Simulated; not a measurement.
# NbTe2: the equilibrium cell

Aim: relax the cell and atoms of NbTe2.

Computed with an electronic-structure code (DFT PBE+D3(BJ), scalar-relativistic, plane waves, PAW, unless a step's input says otherwise).

## (1) The system as given

The structure is trigonal, space group P-3m1 (No. 164). Conventional cell: a = 3.720 Å, b = 3.720 Å, c = 7.148 Å, α = 90.00°, β = 90.00°, γ = 120.00°. Nb (site symmetry -3m) is surrounded by 6 Te at 2.81 Å. Te (site symmetry 3m) is surrounded by 3 Nb at 2.81 Å.

Structure file:

```cif
data_structure
_symmetry_space_group_name_H-M 'P 1'
_symmetry_Int_Tables_number 1
_cell_length_a 3.7205
_cell_length_b 3.7205
_cell_length_c 7.1483
_cell_angle_alpha 90.000
_cell_angle_beta 90.000
_cell_angle_gamma 120.000
_cell_volume 85.69
loop_
_atom_site_label
_atom_site_type_symbol
_atom_site_fract_x
_atom_site_fract_y
_atom_site_fract_z
_atom_site_occupancy
Nb1 Nb 0.00000 0.00000 0.00000 1
Te1 Te 0.66667 0.33333 0.74563 1
Te2 Te 0.33333 0.66667 0.25437 1
```

The structure comes from the Materials Project (structure only).

## (2) Quick check of gap, pressure and forces

File input.yaml:

```yaml
crystal:
  lattice:
    - [3.7204640793, 0.0, 0.0]
    - [-1.8602320397, 3.2220164065, 0.0]
    - [0.0, 0.0, 7.1482664684]
  atoms:
    - { symbol: Nb, position: [0.0, 0.0, 0.0], spin: -1.0 }
    - { symbol: Te, position: [0.66666667, 0.33333333, 0.74563223] }
    - { symbol: Te, position: [0.33333333, 0.66666667, 0.25436777] }
basis:
  ecutwfc: 420
kpoints:
  mp_grid: { grid: [6, 6, 4] }
hamiltonian:
  xc: pbe
  dispersion: d3bj
scf:
  occupations: { method: gaussian, width: 0.1 }
  lower_state_search: "off"
output:
  forces: true
  stress: true
  eigenvalues: true
  populations: true
magnetization:
  spin_polarized: true
```

On the command line:

```sh
> dft run input.yaml --threads 2 --pin off --max-ram 5120MiB --backend cpu --events-out ev --progress --plain --runs-dir out
```

The log of the run, shortened:

```text
Warning: RAYON_NUM_THREADS=2 ignored (pool sized by the plan → 2); use --threads N
[...]
Pseudopotentials: kind: paw
Pseudopotential: Nb, paw, valence charge 13, recommended cutoff 420 eV (normal), Nb.paw
Pseudopotential: Te, paw, valence charge 16, recommended cutoff 420 eV (normal), Te.paw
Functional definition: PBE
[...]
Crystal: 3 atoms, lattice volume = 85.689 Å³
Basis set: ecut = 420 eV, 1703 PW (Γ), exchange–correlation on 50×50×96 points (8 copies of the dense FFT grid, shifted against one another)
Bands: 28, of which v1, the nominal top of the filled ones, is band 23 counted from 1 (22 counted from 0)
Symmetry: 12 space group operations
Space group: P-3m1 (ITA 164), of the structure as read, at distance tolerance 4.4e-5 Å
Magnetic group: BNS 164.85 (UNI 1315), of the structure as read, at distance tolerance 4.4e-5 Å
k-points: 24 of 144
[...]
Starting moments: Σ|m| = 1 μB on 1 of 3 sites
[...]
SCF iter   1: F=—  HF=-18515.686010 eV  |F-HF|=—  |Δ(HF+E_count)|=         —  Δρ=3.70e-2 (↑1.72e-2 ↓3.70e-2)  dr2=3.33e0  dr2_m=2.11e-1  M=-0.449 μB ∫|m|=0.519 μB  β_m=0.30  ethr=3.10e-3  ⟨swp⟩=6.1  Hψ=6057  notcnv=0
[...]
spin=Collinear: Kerker preconditioning applied to the charge; magnetization (m = ρ↑ − ρ↓) channel mixes plain (no charge-response kernel on spin).
[...]
spin=Collinear: Resta preconditioning applied to the charge; magnetization (m = ρ↑ − ρ↓) channel mixes plain (no charge-response kernel on spin).
[...]
spin-set hold released at iteration 7 (site moments contracting): the magnetisation degrees of freedom join the quasi-Newton model from the next iteration; the mixer history was flushed
[...]
SCF iter  17: F=-18514.965049 eV  HF=-18514.965049 eV  |F-HF|=2.91e-11  |Δ(HF+E_count)|=  9.90e-10  Δρ=1.77e-7 (↑1.77e-7 ↓1.47e-7)  dr2=3.28e-11  dr2_m=1.69e-11  M=-0.245 μB ∫|m|=0.265 μB  ethr=1.00e-12  ⟨swp⟩=1.0  Hψ=4102  notcnv=0
[...]
SCF converged after 17 iterations
Magnetization: -0.2452 μB (22.3774 up, 22.6226 down)
Absolute magnetization: 0.2651 μB (∫|ρ↑−ρ↓|, with the PAW one-centre terms)
Spin contamination: 0.0016 ħ² per cell (⟨S²⟩ above its minimum at these occupations)
Per-site moments (μB) at R_I (Å): [(-0.17068739400299496, 1.1608870193246015), (0.0003340846539755645, 1.1608870193246015), (0.0003340846539752782, 1.1608870193246017)]
Free energy (F): -18514.965049 eV
[...]
E sigma→0 (E₀):  -18514.957420 eV
Entropy (-TS):   -0.015257 eV (-5.086 meV/atom)
Fermi energy:    10.725978 eV
[...]
--- Forces (eV/Å), atoms counted from 1 ---
  atom   1  Nb     0.00000000     0.00000000     0.00000000
  atom   2  Te    -0.00000000     0.00000000    -0.09725533
  atom   3  Te     0.00000000    -0.00000000     0.09725533
[...]
--- Stress (GPa, compression-positive) ---
       -3.480975       0.000000      -0.000000
        0.000000      -3.480975      -0.000000
       -0.000000      -0.000000      -2.029063
  P = ⅓ Tr σ = -2.9970 GPa (-29.970 kbar)
--- Band table (eV; the first three rows and the last of 48) ---
[...]
--- Löwdin populations: 3 sites ---
  site symbol       q [e]    m [muB]
     0     Nb     12.9509    -0.2422
     1     Te     15.9425     0.0007
     2     Te     15.9425     0.0007
  spilling = 0.003649 (of n_electrons = 45.000000)
```

Wall time 11 s (2 threads of Intel Xeon at 2.70GHz, shared host); peak memory 0.45 GiB.

By site:

| atom | moment in the atom's sphere (μB) | Löwdin electrons |
| --- | --- | --- |
| Nb1 | -0.17 | 12.95 |
| Te2 | 0.00 | 15.94 |
| Te3 | 0.00 | 15.94 |

The Löwdin counts miss 0.16 of the 45 electrons, which the atomic orbitals do not span, so they are no charges.

The probe gives pressure -3.0 GPa, largest force 0.10 eV/Å, gap on this mesh none (metal). By this gap the next run takes a mesh of 15×15×6.

## (3) The relaxation

File input.yaml:

```yaml
crystal:
  lattice:
    - [3.7204640793, 0.0, 0.0]
    - [-1.8602320397, 3.2220164065, 0.0]
    - [0.0, 0.0, 7.1482664684]
  atoms:
    - { symbol: Nb, position: [0.0, 0.0, 0.0], spin: -0.19 }
    - { symbol: Te, position: [0.66666667, 0.33333333, 0.74563223] }
    - { symbol: Te, position: [0.33333333, 0.66666667, 0.25436777] }
basis:
  ecutwfc: 420
kpoints:
  mp_grid: { grid: [15, 15, 6] }
hamiltonian:
  xc: pbe
  dispersion: d3bj
scf:
  occupations: { method: gaussian, width: 0.1 }
output:
  forces: true
  stress: true
  eigenvalues: true
  populations: true
  write_density: true
  write_potential: true
  elf: true
  volumetric_format: npy
magnetization:
  spin_polarized: true
relax:
  adjacent_minimum: "off"
  f_tol: 0.005
  max_steps: 80
  cell: { stress_tol: 0.05 }
```

On the command line:

```sh
> dft run input.yaml --threads 2 --pin off --max-ram 5120MiB --backend cpu --events-out ev --progress --plain --runs-dir out
```

The log of the run:

```text
Warning: RAYON_NUM_THREADS=2 ignored (pool sized by the plan → 2); use --threads N
Engine: dft, x86_64-unknown-linux-gnu
[... 4 set-up lines as earlier in the session ...]
  parameter kappa = 0.804
  parameter beta = 0.06672455060314922
  exchange = pbe_x(kappa = kappa, mu = beta*pi^2/3)
  correlation = pbe_c(beta = beta)
Crystal: 3 atoms, lattice volume = 85.689 Å³
Basis set: ecut = 420 eV, 1703 PW (Γ), exchange–correlation on 50×50×96 points (8 copies of the dense FFT grid, shifted against one another)
Bands: 28, of which v1, the nominal top of the filled ones, is band 23 counted from 1 (22 counted from 0)
[... 2 set-up lines as earlier in the session ...]
Magnetic group: BNS 164.85 (UNI 1315), of the structure as read, at distance tolerance 4.4e-5 Å
k-points: 146 of 1350
Non-local potential: Nb, projectors of the file, l = 0: 3, l = 1: 2, l = 2: 2, l = 3: 1
Non-local potential: Te, projectors of the file, l = 0: 2, l = 1: 2, l = 2: 2, l = 3: 2
PAW form: soft (Blöchl's): semilocal exchange-correlation on the pseudo side does not see the compensation charge
PAW one-centre angular grid: Nb, 590 points (default); XC on 64 Gauss nodes
PAW one-centre angular grid: Te, 590 points (default); XC on 64 Gauss nodes
Initial density: superposition of atomic densities (chi_scale 0.1, normalization cell)
Starting moments: Σ|m| = 0.19 μB on 1 of 3 sites
Initial wavefunctions: pseudopotential atomic-orbital guess
Functional: x = pbe(κ = 0.804, μ = 0.2195149727645171), c = pbe(β = 0.06672455060314922)
SCF iter   1: F=—  HF=-18515.296439 eV  |F-HF|=—  |Δ(HF+E_count)|=         —  Δρ=2.04e-2 (↑1.92e-2 ↓2.04e-2)  dr2=2.01e0  dr2_m=9.46e-4  M=-0.104 μB ∫|m|=0.144 μB  β_m=0.30  ethr=3.10e-3  ⟨swp⟩=6.2  Hψ=37226  notcnv=0
Mixer restart at iter 1: flushing history
preconditioner: auto → Kerker (q_TF=auto, 2.451 Å⁻¹)  [metal: Δε(μ)=0.005 eV  Ē_g=7.487 eV  σ=0.100 eV  W_gap=0.03  n_scr=22 (ndim 8)  ℏωp=16.5 eV  f_vac=0.017  D(μ)=1.90/eV (n_scr^D=10)]
spin=Collinear: Kerker preconditioning applied to the charge; magnetization (m = ρ↑ − ρ↓) channel mixes plain (no charge-response kernel on spin).
SCF iter   2: F=—  HF=-18515.195199 eV  |F-HF|=—  |Δ(HF+E_count)|=   1.01e-1  Δρ=1.51e-2 (↑1.43e-2 ↓1.51e-2)  dr2=1.09e0  dr2_m=5.59e-4  M=-0.096 μB ∫|m|=0.135 μB  β_m=0.65  ethr=3.10e-3  ⟨swp⟩=2.0  Hψ=11724  notcnv=0  defer=158
SCF iter   3: F=—  HF=-18514.961773 eV  |F-HF|=—  |Δ(HF+E_count)|=   2.33e-1  Δρ=3.45e-3 (↑3.45e-3 ↓3.19e-3)  dr2=1.25e-1  dr2_m=7.06e-5  M=-0.067 μB ∫|m|=0.100 μB  β_m=0.82  ethr=2.43e-3  ⟨swp⟩=3.0  Hψ=14138  notcnv=0  defer=302
SCF iter   4: F=—  HF=-18514.971894 eV  |F-HF|=—  |Δ(HF+E_count)|=         —  Δρ=1.64e-3 (↑1.64e-3 ↓1.57e-3)  dr2=4.81e-2  dr2_m=3.34e-4  M=-0.032 μB ∫|m|=0.051 μB  β_m=0.82  ethr=2.78e-4  ⟨swp⟩=2.4  Hψ=13611  notcnv=0  defer=302
Mixer restart at iter 4: flushing history
SCF iter   5: F=—  HF=-18514.966246 eV  |F-HF|=—  |Δ(HF+E_count)|=   5.65e-3  Δρ=9.91e-4 (↑9.17e-4 ↓9.91e-4)  dr2=1.75e-2  dr2_m=9.42e-5  M=-0.021 μB ∫|m|=0.033 μB  β_m=0.91  ethr=1.07e-4  ⟨swp⟩=1.0  Hψ=8233  notcnv=0  defer=302
SCF iter   6: F=—  HF=-18514.965095 eV  |F-HF|=—  |Δ(HF+E_count)|=   1.15e-3  Δρ=4.46e-4 (↑4.46e-4 ↓4.44e-4)  dr2=2.43e-3  dr2_m=1.05e-5  M=-0.007 μB ∫|m|=0.012 μB  β_m=0.86  ethr=3.88e-5  ⟨swp⟩=2.0  Hψ=10170  notcnv=0  defer=302
SCF iter   7: F=—  HF=-18514.964838 eV  |F-HF|=—  |Δ(HF+E_count)|=   2.58e-4  Δρ=1.89e-4 (↑1.89e-4 ↓1.85e-4)  dr2=3.32e-4  dr2_m=1.22e-7  M=-0.001 μB ∫|m|=0.001 μB  β_m=0.93  ethr=5.40e-6  ⟨swp⟩=2.5  Hψ=14656  notcnv=0  defer=302
SCF iter   8: F=—  HF=-18514.964992 eV  |F-HF|=—  |Δ(HF+E_count)|=   1.55e-4  Δρ=8.75e-5 (↑7.23e-5 ↓8.75e-5)  dr2=7.12e-5  dr2_m=1.30e-7  M=0.001 μB ∫|m|=0.001 μB  β_m=0.97  ethr=7.38e-7  ⟨swp⟩=2.0  Hψ=10573  notcnv=0  defer=302
SCF iter   9: F=—  HF=-18514.965013 eV  |F-HF|=—  |Δ(HF+E_count)|=   2.03e-5  Δρ=5.36e-5 (↑5.36e-5 ↓3.29e-5)  dr2=2.20e-5  dr2_m=1.45e-7  M=0.001 μB ∫|m|=0.001 μB  β_m=0.98  ethr=1.58e-7  ⟨swp⟩=2.0  Hψ=10304  notcnv=0  defer=302
SCF iter  10: F=—  HF=-18514.965015 eV  |F-HF|=—  |Δ(HF+E_count)|=   2.05e-6  Δρ=1.88e-5 (↑1.88e-5 ↓1.27e-5)  dr2=1.56e-6  dr2_m=5.82e-8  M=0.000 μB ∫|m|=0.001 μB  β_m=0.99  ethr=4.90e-8  ⟨swp⟩=2.0  Hψ=9394  notcnv=0  defer=302
SCF iter  11: F=—  HF=-18514.965015 eV  |F-HF|=—  |Δ(HF+E_count)|=   6.97e-7  Δρ=8.23e-6 (↑5.07e-6 ↓8.23e-6)  dr2=3.28e-7  dr2_m=6.68e-9  M=0.000 μB ∫|m|=0.000 μB  β_m=1.00  ethr=3.46e-9  ⟨swp⟩=2.0  Hψ=10558  notcnv=0  defer=302
SCF iter  12: F=—  HF=-18514.965016 eV  |F-HF|=—  |Δ(HF+E_count)|=   1.28e-7  Δρ=1.99e-6 (↑1.98e-6 ↓1.99e-6)  dr2=1.49e-8  dr2_m=9.64e-10  M=0.000 μB ∫|m|=0.000 μB  β_m=0.98  ethr=7.28e-10  ⟨swp⟩=2.0  Hψ=10218  notcnv=0  defer=302
SCF iter  13: F=—  HF=-18514.965016 eV  |F-HF|=—  |Δ(HF+E_count)|=   1.63e-8  Δρ=7.62e-7 (↑5.48e-7 ↓7.62e-7)  dr2=2.87e-9  dr2_m=5.52e-11  M=0.000 μB ∫|m|=0.000 μB  β_m=0.99  ethr=3.31e-11  ⟨swp⟩=2.0  Hψ=13291  notcnv=0  defer=302
SCF iter  14: F=-18514.965016 eV  HF=-18514.965016 eV  |F-HF|=6.77e-10  |Δ(HF+E_count)|=   1.40e-9  Δρ=2.99e-7 (↑2.72e-7 ↓2.99e-7)  dr2=9.45e-10  dr2_m=3.40e-13  M=0.000 μB ∫|m|=0.000 μB  ethr=6.37e-12  ⟨swp⟩=11.7  Hψ=47245  notcnv=0
WARN: the starting moments were not kept: the SCF closed with an absolute magnetisation of 3.5e-6 μB, where they sum to 0.19 μB in size (1 site). That is at most 0.1 of that sum. Measured as dr2_m measures the in/out step, that magnetisation stands 1.7e-12 eV from none, at or under the dr2_threshold of 1.0e-7 eV: it is no larger than a step whose dr2_m would equal this threshold. The system may hold no moment; this SCF shows only that its start led to no more than that. To try another start: raise the starting moments (crystal.atoms[].spin, magnetization.per_species, magnetization.initial_magnetization, or on a non-collinear deck that types none of these the spinor_matrix: blocks that start its atoms; where the total moment is fixed, keep their sum and leave initial_magnetization as it is; typed ones take the place of any that the run laid by itself, positive ones on a crystal's lanthanoids without a Hubbard term where scf.initial_density.shell_occupations: [] is typed) or, if the notice of its spin-set hold's release reads "site moments contracting" or "site moments show no strong build", lengthen the hold (scf.mixing.spin_hold: { on: { confirm: 4 } }). Each may lead to a state that holds a moment. A second SCF, from the converged charge density, with the starting moments and any scf.initial_density.shell_occupations laid on it anew, would have followed, and was not run: the deck does not ask for one (magnetization.retry_lost_moments is false, the default). To let it run, set magnetization.retry_lost_moments: true and run the deck again, where that key's refused combinations let it; where memory then withholds it, that run's warning says so.
SCF 1 converged in 14 iterations: F = -18514.965016 eV  dr2 = 9.45e-10
relax step   1: F+E_penalty+E_count = -18514.96501563 eV  Δ(F+E_penalty+E_count) = +0.000e0 eV  max|allowed force component| = 7.335e-2 eV/Å  Δτ_max = 0.0000 Å  P = -3.020 GPa  Ω = 85.689 Å³  (14 SCF iters, dr2 threshold 1.00e-7 eV, accepted)
[... from here on, the SCF cycles and remarks between the steps are left out ...]
relax step   2: F+E_penalty+E_count = -18515.03372672 eV  Δ(F+E_penalty+E_count) = -6.871e-2 eV  max|allowed force component| = 2.067e-1 eV/Å  Δτ_max = 0.1609 Å  P = +1.080 GPa  Ω = 74.512 Å³  energy of the carried Pulay correction = +1.868e-3 eV  (9 SCF iters, dr2 threshold 3.00e-7 eV, accepted)
relax step   3: F+E_penalty+E_count = -18515.07519900 eV  Δ(F+E_penalty+E_count) = -4.147e-2 eV  max|allowed force component| = 3.772e-2 eV/Å  Δτ_max = 0.0393 Å  P = -0.245 GPa  Ω = 77.307 Å³  energy of the carried Pulay correction = +1.377e-3 eV  (9 SCF iters, dr2 threshold 3.00e-7 eV, accepted)
relax step   4: F+E_penalty+E_count = -18515.08668321 eV  Δ(F+E_penalty+E_count) = -1.148e-2 eV  max|allowed force component| = 3.983e-2 eV/Å  Δτ_max = 0.0431 Å  P = -0.467 GPa  Ω = 76.105 Å³  energy of the carried Pulay correction = +1.586e-3 eV  (8 SCF iters, dr2 threshold 3.00e-7 eV, accepted)
relax step   5: F+E_penalty+E_count = -18515.08770929 eV  Δ(F+E_penalty+E_count) = -1.026e-3 eV  max|allowed force component| = 5.795e-3 eV/Å  Δτ_max = 0.0119 Å  P = +0.070 GPa  Ω = 75.299 Å³  energy of the carried Pulay correction = +1.728e-3 eV  (8 SCF iters, dr2 threshold 3.00e-7 eV, accepted)
relax step   6: F+E_penalty+E_count = -18515.08776787 eV  Δ(F+E_penalty+E_count) = -5.858e-5 eV  max|allowed force component| = 1.544e-3 eV/Å  Δτ_max = 0.0036 Å  P = -0.002 GPa  Ω = 75.458 Å³  energy of the carried Pulay correction = +1.700e-3 eV  (7 SCF iters, dr2 threshold 7.51e-8 eV, accepted)
relax step   7: F+E_penalty+E_count = -18515.08627125 eV  Δ(F+E_penalty+E_count) = +1.497e-3 eV  max|allowed force component| = 1.948e-3 eV/Å  Δτ_max = 0.0000 Å  P = -0.008 GPa  Ω = 75.458 Å³  stress off target by 1.74e-2 GPa  SCF on the basis re-selected at this cell (its energy is not comparable with the rows above)  (9 SCF iters)
basis re-selected at this cell: Δ(F+E_penalty+E_count) = +1.497e-3 eV, ΔP = -0.005 GPa vs the last step (what re-selecting the basis moved, of the pressure what is left beyond the Pulay correction that the steps carried, after the strain that the cell walked since its last selection, with what the two solves' SCF thresholds leave and, on support functions, any second-order correction that the steps lacked; it is no measure of the basis error at this ecutwfc). The dense FFT grid was sized anew with the basis: this SCF ran on 25×25×45 points, the steps before it on 25×25×48, so part of this shift can come from that change (see relax.cell in the input reference). This SCF's stress stands 1.74e-2 GPa from its target on what of the cell is left free (relax.cell.stress_tol is 5.00e-2 GPa) and its largest allowed force component is 1.95e-3 eV/Å (relax.f_tol is 5.00e-3 eV/Å): within both
SCF converged after 9 iterations
Magnetization: 0.0000 μB (22.5000 up, 22.5000 down)
Absolute magnetization: 0.0000 μB (∫|ρ↑−ρ↓|, with the PAW one-centre terms)
Spin contamination: 0.0000 ħ² per cell (⟨S²⟩ above its minimum at these occupations)
Per-site moments (μB) at R_I (Å): [(1.2231876081828414e-8, 1.1504086952949664), (-1.210658535435116e-9, 1.1504086952949664), (-1.2106584871086798e-9, 1.1504086952949664)]
Free energy (F): -18515.086271 eV
Harris-Foulkes:  -18515.086271 eV  (|F-HF|=7.28e-12)
Internal energy: -18515.076333 eV  (E = F + TS)
E sigma→0 (E₀):  -18515.081302 eV
Entropy (-TS):   -0.009939 eV (-3.313 meV/atom)
Fermi energy:    12.837790 eV
--- Per-component energies (eV) ---
  E_band       = -542.230011
  E_kinetic    = 756.686606
  E_local      = -3051.368819  (includes V_loc(G=0)·N_el)
  E_nonlocal   = -499.986285
  E_hartree    = 1771.516578
  E_xc         = -424.919678
  E_vxc        = -422.443832  (∫ρ·V_xc dr)
  E_paw        = -12398.738803  (= ΣΔE_a)
  E_vpaw       = -868.150443  (= ΣTr[D̂ρ^β])
  E_aug_tail   = -0.000443  (compensation charges beyond the density's cutoff)
  E_ewald      = -4666.575874
  E_disp       = -1.689614  (pairwise vdW)
  E_smearing   = -0.009939  (= −TS)
  E_closure    = 0.000000  (closes the sum)
  Σ components = -18515.086271   (vs F -18515.086271, Δ=0.00e0)
--- Forces (eV/Å), atoms counted from 1 ---
  atom   1  Nb     0.00000000     0.00000000     0.00000000
  atom   2  Te     0.00000000     0.00000000    -0.00194787
  atom   3  Te    -0.00000000    -0.00000000     0.00194787
  max |Σ_I F_I| component: 2.31e-18 eV/Å
--- Stress (GPa, compression-positive) ---
       -0.002608       0.000000      -0.000000
        0.000000      -0.002608      -0.000000
       -0.000000      -0.000000      -0.017446
  P = ⅓ Tr σ = -0.0076 GPa (-0.076 kbar)
--- Band table (eV; the first three rows and the last of 292) ---
  k-point 0 ↑: bands = ["-42.5053", "-24.0743", "-24.0743", "-24.0739", "-24.0739", "-24.0481", "-24.0481", "-24.0456", "-24.0456", "-24.0373", "-24.0347", "-18.5766", "-18.5481", "-18.5481", "-0.3031", "1.3911", "6.7150", "10.6580", "10.6580", "12.1307", "12.8632", "12.8632", "12.9030", "14.0121", "14.0121", "16.1276", "16.1276", "18.0393"]
[... 3 lines left out ...]
--- Relaxed structure (6 steps of the walk, 6 accepted, 1 SCFs on fresh bases) ---
  F+E_penalty+E_count = -18515.08627125 eV   max|allowed force component| = 1.948e-3 eV/Å   (the final SCF, on the basis selected at the relaxed cell)
  cell:  # Å, volume = 75.4583 Å³
    - [3.6359521208338594, 2.8211706261015842e-11, -1.200701517144644e-17]
    - [-1.817976060441362, 3.1488269035719236, -1.0758629855335977e-28]
    - [-2.306952630273338e-17, -1.3319197221437605e-17, 6.590830468103821]
  atoms:
    - { symbol: Nb, position: [5.547036872506361e-34, 3.9849371763140167e-35, 1.4836824602749686e-67] }
    - { symbol: Te, position: [0.6666666666666665, 0.3333333333333333, 0.7214236600731606] }
    - { symbol: Te, position: [0.33333333333333326, 0.6666666666666665, 0.27857633992683944] }
--- Löwdin populations: 3 sites ---
  site symbol       q [e]    m [muB]
     0     Nb     13.0200     0.0000
     1     Te     15.9059    -0.0000
     2     Te     15.9059    -0.0000
  spilling = 0.003736 (of n_electrons = 45.000000)
```

It took 4.3 min on 2 threads of Intel Xeon at 2.70GHz, shared host; peak memory 0.8 GiB.

Relaxation path:

```
step  E - E(step 1) (eV/cell)  largest force component (eV/Å)  pressure (GPa)  volume (Å³)
   1                   0.0000                          0.0734           -3.02        85.69
   2                  -0.0687                          0.2067            1.08        74.51
   3                  -0.1102                          0.0377           -0.24        77.31
   4                  -0.1217                          0.0398           -0.47        76.11
   5                  -0.1227                          0.0058            0.07        75.30
   6                  -0.1228                          0.0015            0.00        75.46
   7                  -0.1213                          0.0019           -0.01        75.46
```

Step 1 is the start. Step 7 repeats the geometry before it on a plane-wave basis chosen anew for that cell, so its energy need not be comparable with the rows above.

|  | before | after | change |
| --- | --- | --- | --- |
| a (Å) | 3.720 | 3.636 | -2.3 % |
| b (Å) | 3.720 | 3.636 | -2.3 % |
| c (Å) | 7.148 | 6.591 | -7.8 % |
| volume (Å³/atom) | 28.56 | 25.15 | -11.9 % |
| shortest distance (Å) | 2.814 | 2.789 | -0.9 % |
| space group (0.01 Å) | P-3m1 | P-3m1 | same |

The run keeps the 12 symmetry operations of the start, so it could not have lowered the symmetry.

Site by site:

| atom | Löwdin electrons |
| --- | --- |
| Nb1 | 13.02 |
| Te2 | 15.91 |
| Te3 | 15.91 |

The Löwdin counts miss 0.17 of the 45 electrons, which the atomic orbitals do not span, so they are no charges.

Density in a lattice plane of the grid's cell (edges 3.64 and 6.59 Å, at 0.000 of the third edge), which holds Nb.

Ten even steps from ' ' (0.02 e/Å³) to '@' (4.95 e/Å³):
```
@@@@**::              ::**@@
++==::..              ..::==
....                      ..
                            
                            
                            
                            
                            
                            
                            
                            
                            
                            
                            
                            
                            
....                      ..
++==::..              ..::==
@@@@**::              ::**@@
%%@@%%--..          ..--%%@@
```
Columns run along the first of these edges and rows up along the second, over one cell in 14 and 20 even steps from the bottom left corner. Atoms in the plane (fractional): Nb at (0.00, 0.00).

ELF in the same plane.

Ten even steps from '0' (0.01) to '9' (0.75):
```
68972245422798
99732466642379
33235778775323
12357877787532
22467766677642
22467776777642
11246777776421
00135677765310
00012344432100
00001122211000
00012344432100
00135677765310
11246777776421
22467776777642
22467766677642
12357877787532
33235778775323
99732466642379
68972245422798
05983134313895
```
Columns run along the first of these edges and rows up along the second, over one cell in 14 and 20 even steps from the bottom left corner. Atoms in the plane (fractional): Nb at (0.00, 0.00).

Both are smooth fields of the valence electrons: close to the nuclei they are not physical.

Outside the cores ELF peaks at 0.70 beside Te, off the lines to its neighbours, 1.2 Å from Te.

(Part 1 of 2 ends here.)
